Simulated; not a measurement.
Wanted: the native input for a run.

- Task: relaxation of cell and atoms
- Functional: PBEsol
- Potentials or basis: built-in PAW
- Cutoff: 420 eV (not typed: the program's choice for these potentials)
- k mesh: 7 × 7 × 7
- Occupations: fermi-dirac, width 0.05 eV
- Spin: no spin polarisation
- Target pressure (GPa): 0

The system is TaTi3.

```
Ta Ti
1.0
     4.13305    0.00000    0.00000
     0.00000    4.13305    0.00000
     0.00000    0.00000    4.13305
Ta Ti
1 3
Cartesian
  0.0000 0.0000 0.0000
  2.0665 2.0665 0.0000
  2.0665 0.0000 2.0665
  0.0000 2.0665 2.0665
```

The cell comes from a database or a generator and needn't be the stable form of this composition.

The input as run:

input.yaml

```yaml
crystal:
  lattice:
    - [4.133054, 0.0, 0.0]
    - [0.0, 4.133054, 0.0]
    - [0.0, 0.0, 4.133054]
  atoms:
    - { symbol: Ta, position: [0.0, 0.0, 0.0] }
    - { symbol: Ti, position: [0.5, 0.5, 0.0] }
    - { symbol: Ti, position: [0.5, 0.0, 0.5] }
    - { symbol: Ti, position: [0.0, 0.5, 0.5] }
hamiltonian:
  xc: pbesol
  pseudopotentials: { kind: paw }
kpoints:
  mp_grid: { grid: [7, 7, 7] }
scf:
  occupations: { method: fermi_dirac, width: 0.05 }
output:
  forces: true
  stress: true
  eigenvalues: true
relax:
  f_tol: 0.01
  max_steps: 40
  cell: { stress_tol: 0.05 }
```

Potentials or basis: built-in PAW.

The run is started by

```console
$ dft run input.yaml --threads 2 --pin off --max-ram 5632MiB --backend cpu --events-out ev --progress --plain --runs-dir out
```

Results of the run:

The relaxed volume is 16.98 Å³/atom. The relaxed cell is a = 4.080 Å, b = 4.080 Å, c = 4.080 Å, α = 90.00°, β = 90.00°, γ = 90.00° and the space group after relaxing (to 0.05 Å) is Pm-3m (No. 221). The energy gained by relaxing is 10.4 meV/atom. The ionic steps are 4, the pressure after relaxing is 0.0 GPa and the band gap on the k mesh is none (metal or under the smearing width).

Caveat: the plane-wave basis is chosen anew once the cell has moved, so the energies of steps on either side of that aren't comparable; the PAW data sets come from PBE, with cores solved anew for the run's functional, which leaves a small shift of forces and pressure.

It took 4.9 s on 2 threads of Intel(R) Xeon(R) 6975P-C (Granite Rapids), on a shared host, peak memory 0.44 GiB.
